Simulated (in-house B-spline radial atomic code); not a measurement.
**Bk¹³⁺: excited configurations**

Wanted: excitation energies of Bk¹³⁺ as differences of total energies (ΔSCF).

Program: in-house B-spline radial atomic code version 1. Level of theory: Dirac-Hartree-Fock, average of configuration, Fermi nucleus, basis-set limit. These are calculated values, not measurements, unless marked.

## (1) What is computed

| Quantity | Value |
| --- | --- |
| element | berkelium (Z = 97) |
| charge | +13 |
| electrons | 84 |
| configuration | [Xe] 4f14 5d10 5f2 6s2 6p2 |
| Hamiltonian | Dirac-Coulomb |
| nucleus | Fermi, rms radius 5.815 fm |

Outer shells as boxes (Hund's rule):

[Xe] 4f14 5d10 5f2 6s2 6p2
```
[Xe] core
4f [↑↓][↑↓][↑↓][↑↓][↑↓][↑↓][↑↓]
5d [↑↓][↑↓][↑↓][↑↓][↑↓]
5f [↑ ][↑ ][  ][  ][  ][  ][  ]
6s [↑↓]
6p [↑ ][↑ ][  ]
```

The boxes draw the filling by Hund's rule, which heavy ions in jj coupling don't follow; these runs average over all states of the configuration.

The run's settings:

```ini
Z = 97
electrons = 84.0
configuration = [Xe] 4f14 5d10 5f2 6s2 6p2
hamiltonian = dirac
method = hf
spin_polarised = False
nucleus = fermi
rms_radius = 5.815319278795736
mass_number = 247
atomic_mass = 247.070305889
speed_of_light = 137.035999084
```

The reference is known from an earlier run: -32138.170870 hartree in all. Up to eight levels, counted from the top:

```
orbital  occupation  energy (eV)  <r> (bohr)
  5p3/2           4      -492.73      0.6901
  5d3/2           4      -371.60      0.7452
  5d5/2           6      -358.58      0.7682
  6s1/2           2      -262.00       1.170
  6p1/2    0.666667      -234.67       1.236
  5f5/2    0.857143      -228.28      0.9135
  5f7/2     1.14286      -226.15      0.9252
  6p3/2     1.33333      -212.23       1.356
```

## (2) Run with [Xe] 4f14 5d10 5f1 6s2 6p2 9d1

The settings differ from step 1 so:

```diff
@@ -2,3 +2,3 @@
 electrons = 84.0
-configuration = [Xe] 4f14 5d10 5f2 6s2 6p2
+configuration = [Xe] 4f14 5d10 5f1 6s2 6p2 9d1
 hamiltonian = dirac
```

Results of the run (chosen fields of its result record, rounded):

```text
{
  "status": "converged",
  "scf [iteration, energy, orbital gradient]": [
    [1, -32099.2415245, 2.17],
    [2, -32128.1656842, 0.585],
    [3, -32131.5067821, 0.18],
    [4, -32131.7941133, 0.0646],
    [5, -32131.8279864, 0.0175],
    [6, -32131.8312672, 0.00548],
    [7, -32131.8315031, 0.000236],
    [8, -32131.8315033, 1.55e-05],
    [9, -32131.8315033, 5.53e-07]
  ],
  "energy [hartree]": {"total": -32131.8315033, "kinetic": 40503.4269101, "nuclear": -83220.619846, "coulomb": 11087.8601067, "exact_exchange": -502.498674168},
  "breit [hartree]": {"gaunt": 51.0766, "retardation": -5.35107, "frequency_dependence": -1.301601},
  "qed [hartree]": {"self_energy": 42.83565, "uehling": -11.6258, "wichmann_kroll": 0.6553899},
  "recoil [hartree]": 0.03951181,
  "total_with_corrections [hartree]": -32055.5028178,
  "orbitals [hartree, bohr; first row names the columns]": [
    ["name", "occ", "eps", "<r>"],
    ["1s1/2", 2.0, -4880.8614, 0.012602],
    ["2s1/2", 2.0, -945.50328, 0.052009],
    ["2p1/2", 2.0, -912.82249, 0.041832],
    ["2p3/2", 4.0, -729.04198, 0.052731],
    ["3s1/2", 2.0, -253.21631, 0.13564],
    ["3p1/2", 2.0, -238.31334, 0.12713],
    ["3p3/2", 4.0, -194.97234, 0.14657],
    ["3d3/2", 4.0, -171.82001, 0.12617],
    ["3d5/2", 6.0, -163.36848, 0.13183],
    ["4s1/2", 2.0, -75.277077, 0.29317],
    ["4p1/2", 2.0, -68.396908, 0.29078],
    ["4p3/2", 4.0, -56.632001, 0.32712],
    ["4d3/2", 4.0, -45.76214, 0.32181],
    ["4d5/2", 6.0, -43.626132, 0.33254],
    ["5s1/2", 2.0, -24.78355, 0.59869],
    ["5p1/2", 2.0, -21.864362, 0.6178],
    ["5p3/2", 4.0, -18.816965, 0.68743],
    ["4f5/2", 6.0, -29.284213, 0.31742],
    ["4f7/2", 8.0, -28.710213, 0.32257],
    ["5d3/2", 4.0, -14.333961, 0.74033],
    ["5d5/2", 6.0, -13.848195, 0.76279],
    ["5f5/2", 0.42857, -9.0348223, 0.89706],
    ["5f7/2", 0.57143, -8.9528468, 0.90816],
    ["6s1/2", 2.0, -10.172281, 1.1545],
    ["6p1/2", 0.66667, -9.1448699, 1.2156],
    ["6p3/2", 1.3333, -8.2803881, 1.3309],
    ["9d3/2", 0.4, -1.9739306, 5.1549],
    ["9d5/2", 0.6, -1.9532677, 5.2111]
  ],
  "sum_r [bohr^k]": {"-1": 858.1695, "1": 36.7819, "2": 51.93623},
  "energy_minus_base [hartree]": 6.33936653,
  "energy_minus_base_with_corrections [hartree]": 6.34579131
}
```

Wall time 1.8 s (1 thread, shared host).

energy_minus_base is the energy less that of the reference run.

Radial density 4πr²n(r) and radial functions P(r) = rR(r):

```
r (bohr)      4πr²n    5f7/2    6p3/2    9d5/2
 0.00183      61.73   0.0000   0.0061   0.0000
 0.00296      98.06   0.0000   0.0142   0.0001
 0.00481      136.5   0.0000   0.0321   0.0004
 0.00782      155.3   0.0001   0.0682   0.0013
  0.0127      141.9   0.0005   0.1306   0.0047
  0.0206      140.8   0.0027   0.2079   0.0151
  0.0335      185.1   0.0140   0.2260   0.0415
  0.0543      168.5   0.0606   0.0462   0.0868
  0.0882      171.9   0.2071  -0.2768   0.1082
   0.143      155.6   0.4896  -0.1569   0.0051
   0.233      130.5   0.6356   0.4240  -0.1489
   0.378      87.26   0.0653  -0.0661   0.0148
   0.613      44.05  -0.9485  -0.6019   0.2075
   0.995      17.01  -1.0790   0.7016  -0.2137
    1.62      2.583  -0.3625   0.8760   0.0517
    2.62    0.02779  -0.0246   0.1162   0.0538
    4.26  0.0009083  -0.0001   0.0010  -0.0387
    6.92     0.1705   0.0000   0.0000   0.4193
    11.2  3.650e-05   0.0000   0.0000   0.0063
    18.2  2.902e-10   0.0000   0.0000   0.0000
```

On the record's full grid the radial density has clear maxima near r = 0.0078, 0.043, 0.11, 0.30, 3.3, 5.4 bohr.

X-ray form factor of the spherical density:

```
sinθ/λ (1/Å)  f (electrons)
           0         84.000
         0.1         81.446
         0.2         77.208
         0.3         71.233
         0.4         64.854
         0.6         53.343
         0.8         44.537
           1         37.899
         1.4         28.423
         1.8         21.785
         2.5         15.261
           4          9.754
           6          5.575
```

## (3) [Xe] 4f14 5d10 5f2 6s2 6p1 8g1

The settings differ from step 2 so:

```diff
@@ -2,3 +2,3 @@
 electrons = 84.0
-configuration = [Xe] 4f14 5d10 5f1 6s2 6p2 9d1
+configuration = [Xe] 4f14 5d10 5f2 6s2 6p1 8g1
 hamiltonian = dirac
```

Main fields:

```text
{
  "status": "converged",
  "scf [iteration, energy, orbital gradient]": [
    [1, -32098.1106486, 2.17],
    [2, -32127.744312, 0.606],
    [3, -32131.4491231, 0.188],
    [4, -32131.7603111, 0.0679],
    [5, -32131.7960893, 0.0183],
    [6, -32131.7997479, 0.00576],
    [7, -32131.8000151, 0.000267],
    [8, -32131.8000154, 1.92e-05],
    [9, -32131.8000154, 5.79e-07]
  ],
  "energy [hartree]": {"total": -32131.8000154, "kinetic": 40501.5182636, "nuclear": -83238.125772, "coulomb": 11107.507026, "exact_exchange": -502.699533034},
  "breit [hartree]": {"gaunt": 51.06001, "retardation": -5.348696, "frequency_dependence": -1.300814},
  "qed [hartree]": {"self_energy": 42.83243, "uehling": -11.62535, "wichmann_kroll": 0.6553608},
  "recoil [hartree]": 0.03950689,
  "total_with_corrections [hartree]": -32055.4875665,
  "orbitals [hartree, bohr; first row names the columns]": [
    ["name", "occ", "eps", "<r>"],
    ["1s1/2", 2.0, -4880.6676, 0.012602],
    ["2s1/2", 2.0, -945.26978, 0.052008],
    ["2p1/2", 2.0, -912.59638, 0.041831],
    ["2p3/2", 4.0, -728.80677, 0.05273],
    ["3s1/2", 2.0, -252.94733, 0.13564],
    ["3p1/2", 2.0, -238.04597, 0.12712],
    ["3p3/2", 4.0, -194.70318, 0.14657],
    ["3d3/2", 4.0, -171.5564, 0.12617],
    ["3d5/2", 6.0, -163.10356, 0.13183],
    ["4s1/2", 2.0, -75.012838, 0.2932],
    ["4p1/2", 2.0, -68.132275, 0.29082],
    ["4p3/2", 4.0, -56.370599, 0.32717],
    ["4d3/2", 4.0, -45.503691, 0.32187],
    ["4d5/2", 6.0, -43.368349, 0.33261],
    ["5s1/2", 2.0, -24.546727, 0.5998],
    ["5p1/2", 2.0, -21.634953, 0.61922],
    ["5p3/2", 4.0, -18.605115, 0.68937],
    ["4f5/2", 6.0, -29.028882, 0.31751],
    ["4f7/2", 8.0, -28.455275, 0.32267],
    ["5d3/2", 4.0, -14.151468, 0.74312],
    ["5d5/2", 6.0, -13.671496, 0.76602],
    ["5f5/2", 0.85714, -8.866041, 0.90574],
    ["5f7/2", 1.1429, -8.7873385, 0.91718],
    ["6s1/2", 2.0, -10.006767, 1.1606],
    ["6p1/2", 0.33333, -9.0341358, 1.2242],
    ["6p3/2", 0.66667, -8.191746, 1.3411],
    ["8g7/2", 0.44444, -1.6921764, 5.4225],
    ["8g9/2", 0.55556, -1.691663, 5.4257]
  ],
  "sum_r [bohr^k]": {"-1": 858.35, "1": 36.71377, "2": 54.83732},
  "energy_minus_base [hartree]": 6.37085445,
  "energy_minus_base_with_corrections [hartree]": 6.36104257
}
```

Run time: 2 s. Hardware: 1 thread, shared host.

## (4) Run with [Xe] 4f14 5d9 5f2 6s2 6p2 7d1

The settings differ from step 3 so:

```diff
@@ -2,3 +2,3 @@
 electrons = 84.0
-configuration = [Xe] 4f14 5d10 5f2 6s2 6p1 8g1
+configuration = [Xe] 4f14 5d9 5f2 6s2 6p2 7d1
 hamiltonian = dirac
```

Main fields:

```text
{
  "status": "converged",
  "scf [iteration, energy, orbital gradient]": [
    [1, -32095.4559411, 2.17],
    [2, -32124.5670854, 0.599],
    [3, -32128.4000851, 0.178],
    [4, -32128.7206966, 0.0628],
    [5, -32128.7566069, 0.0184],
    [6, -32128.7604146, 0.00587],
    [7, -32128.7606769, 0.000232],
    [8, -32128.760677, 1.75e-05],
    [9, -32128.760677, 5.86e-07]
  ],
  "energy [hartree]": {"total": -32128.760677, "kinetic": 40500.0862255, "nuclear": -83221.2456207, "coulomb": 11093.4906959, "exact_exchange": -501.091977791},
  "breit [hartree]": {"gaunt": 51.06442, "retardation": -5.349242, "frequency_dependence": -1.301585},
  "qed [hartree]": {"self_energy": 42.83606, "uehling": -11.62603, "wichmann_kroll": 0.6554031},
  "recoil [hartree]": 0.03951105,
  "total_with_corrections [hartree]": -32052.4421438,
  "orbitals [hartree, bohr; first row names the columns]": [
    ["name", "occ", "eps", "<r>"],
    ["1s1/2", 2.0, -4880.8587, 0.012602],
    ["2s1/2", 2.0, -945.48381, 0.052008],
    ["2p1/2", 2.0, -912.80841, 0.041831],
    ["2p3/2", 4.0, -729.02091, 0.05273],
    ["3s1/2", 2.0, -253.15006, 0.13563],
    ["3p1/2", 2.0, -238.25073, 0.12712],
    ["3p3/2", 4.0, -194.90478, 0.14656],
    ["3d3/2", 4.0, -171.75829, 0.12617],
    ["3d5/2", 6.0, -163.30476, 0.13183],
    ["4s1/2", 2.0, -75.197512, 0.29316],
    ["4p1/2", 2.0, -68.316415, 0.29078],
    ["4p3/2", 4.0, -56.551964, 0.32709],
    ["4d3/2", 4.0, -45.677716, 0.32214],
    ["4d5/2", 6.0, -43.541456, 0.3329],
    ["5s1/2", 2.0, -24.654366, 0.59797],
    ["5p1/2", 2.0, -21.720886, 0.61694],
    ["5p3/2", 4.0, -18.662371, 0.68653],
    ["4f5/2", 6.0, -29.207204, 0.31729],
    ["4f7/2", 8.0, -28.633137, 0.32244],
    ["5d3/2", 3.6, -14.225857, 0.73871],
    ["5d5/2", 5.4, -13.739307, 0.76097],
    ["5f5/2", 0.85714, -8.8735184, 0.89523],
    ["5f7/2", 1.1429, -8.7901542, 0.9063],
    ["6s1/2", 2.0, -10.01412, 1.1535],
    ["6p1/2", 0.66667, -8.98708, 1.2145],
    ["6p3/2", 1.3333, -8.1211317, 1.33],
    ["7d3/2", 0.4, -3.9208439, 2.5368],
    ["7d5/2", 0.6, -3.8619562, 2.5776]
  ],
  "sum_r [bohr^k]": {"-1": 858.1759, "1": 34.27556, "2": 29.46214},
  "energy_minus_base [hartree]": 9.41019279,
  "energy_minus_base_with_corrections [hartree]": 9.40646535
}
```

It took 1.8 s on 1 thread, shared host.

## (5) Run with [Xe] 4f13 5d10 5f2 6s2 6p2 8d1

The settings differ from step 4 so:

```diff
@@ -2,3 +2,3 @@
 electrons = 84.0
-configuration = [Xe] 4f14 5d9 5f2 6s2 6p2 7d1
+configuration = [Xe] 4f13 5d10 5f2 6s2 6p2 8d1
 hamiltonian = dirac
```

Main fields:

```text
{
  "status": "converged",
  "scf [iteration, energy, orbital gradient]": [
    [1, -32073.8672924, 2.22],
    [2, -32107.5943246, 0.688],
    [3, -32112.6392958, 0.204],
    [4, -32113.0581624, 0.0698],
    [5, -32113.1008252, 0.0215],
    [6, -32113.1063157, 0.00549],
    [7, -32113.1065666, 0.000267],
    [8, -32113.1065669, 1.74e-05],
    [9, -32113.1065669, 5.32e-07]
  ],
  "energy [hartree]": {"total": -32113.1065669, "kinetic": 40487.848732, "nuclear": -83127.1698842, "coulomb": 11024.9800785, "exact_exchange": -498.765493216},
  "breit [hartree]": {"gaunt": 51.07886, "retardation": -5.35284, "frequency_dependence": -1.302493},
  "qed [hartree]": {"self_energy": 42.84319, "uehling": -11.62725, "wichmann_kroll": 0.6554718},
  "recoil [hartree]": 0.0395261,
  "total_with_corrections [hartree]": -32036.7721073,
  "orbitals [hartree, bohr; first row names the columns]": [
    ["name", "occ", "eps", "<r>"],
    ["1s1/2", 2.0, -4881.8513, 0.012602],
    ["2s1/2", 2.0, -946.56163, 0.052011],
    ["2p1/2", 2.0, -913.86456, 0.041834],
    ["2p3/2", 4.0, -730.10252, 0.052734],
    ["3s1/2", 2.0, -254.33645, 0.13562],
    ["3p1/2", 2.0, -239.4287, 0.12711],
    ["3p3/2", 4.0, -196.08, 0.14653],
    ["3d3/2", 4.0, -172.92416, 0.12614],
    ["3d5/2", 6.0, -164.4734, 0.13179],
    ["4s1/2", 2.0, -76.138494, 0.29247],
    ["4p1/2", 2.0, -69.252741, 0.28999],
    ["4p3/2", 4.0, -57.403321, 0.32597],
    ["4d3/2", 4.0, -46.522315, 0.32032],
    ["4d5/2", 6.0, -44.364267, 0.3309],
    ["5s1/2", 2.0, -25.103533, 0.59423],
    ["5p1/2", 2.0, -22.166768, 0.61256],
    ["5p3/2", 4.0, -19.049031, 0.68124],
    ["4f5/2", 5.5714, -30.132746, 0.3146],
    ["4f7/2", 7.4286, -29.550047, 0.31961],
    ["5d3/2", 4.0, -14.53606, 0.7317],
    ["5d5/2", 6.0, -14.034813, 0.75384],
    ["5f5/2", 0.85714, -9.1343974, 0.88056],
    ["5f7/2", 1.1429, -9.0472534, 0.89165],
    ["6s1/2", 2.0, -10.191829, 1.146],
    ["6p1/2", 0.66667, -9.1567906, 1.2061],
    ["6p3/2", 1.3333, -8.2782329, 1.3213],
    ["8d3/2", 0.4, -2.7070854, 3.7239],
    ["8d5/2", 0.6, -2.6737511, 3.7721]
  ],
  "sum_r [bohr^k]": {"-1": 857.2061, "1": 35.66599, "2": 38.00219},
  "energy_minus_base [hartree]": 25.064303,
  "energy_minus_base_with_corrections [hartree]": 25.0765018
}
```

Wall time 1.8 s (1 thread, shared host).

## (6) Run with [Xe] 4f14 5d9 5f2 6s2 6p2 9s1

The settings differ from step 5 so:

```diff
@@ -2,3 +2,3 @@
 electrons = 84.0
-configuration = [Xe] 4f13 5d10 5f2 6s2 6p2 8d1
+configuration = [Xe] 4f14 5d9 5f2 6s2 6p2 9s1
 hamiltonian = dirac
```

Main fields:

```text
{
  "status": "converged",
  "scf [iteration, energy, orbital gradient]": [
    [1, -32093.8310325, 2.17],
    [2, -32123.367243, 0.595],
    [3, -32126.9908427, 0.18],
    [4, -32127.2994561, 0.0658],
    [5, -32127.3352365, 0.0179],
    [6, -32127.338825, 0.00566],
    [7, -32127.3390631, 0.000144],
    [8, -32127.3390632, 1.33e-05],
    [9, -32127.3390632, 4.53e-07]
  ],
  "energy [hartree]": {"total": -32127.3390632, "kinetic": 40499.0793466, "nuclear": -83204.6238188, "coulomb": 11079.2499267, "exact_exchange": -501.044517647},
  "breit [hartree]": {"gaunt": 51.06433, "retardation": -5.34914, "frequency_dependence": -1.301564},
  "qed [hartree]": {"self_energy": 42.83786, "uehling": -11.62654, "wichmann_kroll": 0.6554301},
  "recoil [hartree]": 0.0395091,
  "total_with_corrections [hartree]": -32051.0191814,
  "orbitals [hartree, bohr; first row names the columns]": [
    ["name", "occ", "eps", "<r>"],
    ["1s1/2", 2.0, -4881.0367, 0.012602],
    ["2s1/2", 2.0, -945.66447, 0.052008],
    ["2p1/2", 2.0, -912.98837, 0.041831],
    ["2p3/2", 4.0, -729.20093, 0.05273],
    ["3s1/2", 2.0, -253.3278, 0.13563],
    ["3p1/2", 2.0, -238.42812, 0.12712],
    ["3p3/2", 4.0, -195.08153, 0.14656],
    ["3d3/2", 4.0, -171.93551, 0.12617],
    ["3d5/2", 6.0, -163.48177, 0.13183],
    ["4s1/2", 2.0, -75.371636, 0.29315],
    ["4p1/2", 2.0, -68.489633, 0.29077],
    ["4p3/2", 4.0, -56.724601, 0.32708],
    ["4d3/2", 4.0, -45.849791, 0.32213],
    ["4d5/2", 6.0, -43.713327, 0.33289],
    ["5s1/2", 2.0, -24.821588, 0.59785],
    ["5p1/2", 2.0, -21.886233, 0.61685],
    ["5p3/2", 4.0, -18.826497, 0.68638],
    ["4f5/2", 6.0, -29.379783, 0.31726],
    ["4f7/2", 8.0, -28.805618, 0.32241],
    ["5d3/2", 3.6, -14.388036, 0.73846],
    ["5d5/2", 5.4, -13.900993, 0.76069],
    ["5f5/2", 0.85714, -9.032564, 0.894],
    ["5f7/2", 1.1429, -8.9489235, 0.90503],
    ["6s1/2", 2.0, -10.165379, 1.1519],
    ["6p1/2", 0.66667, -9.1339346, 1.2131],
    ["6p3/2", 1.3333, -8.2646869, 1.3282],
    ["9s1/2", 1.0, -2.4633506, 4.2989]
  ],
  "sum_r [bohr^k]": {"-1": 858.0046, "1": 36.00023, "2": 42.64016},
  "energy_minus_base [hartree]": 10.8318066,
  "energy_minus_base_with_corrections [hartree]": 10.8294277
}
```

Wall time 1.8 s (1 thread, shared host).

## (7) The excitation energies

| net move | configuration | energy above the reference (eV) | with Breit, QED, recoil (eV) | largest <r> (bohr) |
| --- | --- | --- | --- | --- |
| 5f → 9d | [Xe] 4f14 5d10 5f1 6s2 6p2 9d1 | 172.50 | 172.68 | 5.21 |
| 6p → 8g | [Xe] 4f14 5d10 5f2 6s2 6p1 8g1 | 173.36 | 173.09 | 5.43 |
| 5d → 7d | [Xe] 4f14 5d9 5f2 6s2 6p2 7d1 | 256.06 | 255.96 | 2.58 |
| 5d → 9s | [Xe] 4f14 5d9 5f2 6s2 6p2 9s1 | 294.75 | 294.68 | 4.30 |
| 4f → 8d | [Xe] 4f13 5d10 5f2 6s2 6p2 8d1 | 682.03 | 682.37 | 3.77 |

Quantum defects of the promoted electron, δ = n − ζ/√(−2ε) with ζ = 14 and ε its orbital energy in hartree:

| promotion | δ |
| --- | --- |
| 5f → 9d | 1.932 |
| 6p → 8g | 0.389 |
| 5d → 7d | 1.978 |
| 5d → 9s | 2.693 |
| 4f → 8d | 1.961 |

**Reading.** At the bottom stands 5f → 9d (172.50 eV), at the top 4f → 8d (682.03 eV). Koopmans' estimate of the ionisation threshold is 212.23 eV; 3 configurations exceed it by over 2 % and could autoionise. Of those tabulated, the defect is largest for 9s (2.69) and least for 8g (0.39): low angular momentum penetrates the core, high angular momentum stays outside it. Two partly filled shells share a symmetry and can mix in the average, which may lower the energy, for: 5d → 7d; 4f → 8d. These are averages over configurations, without correlation, not spectroscopic levels.
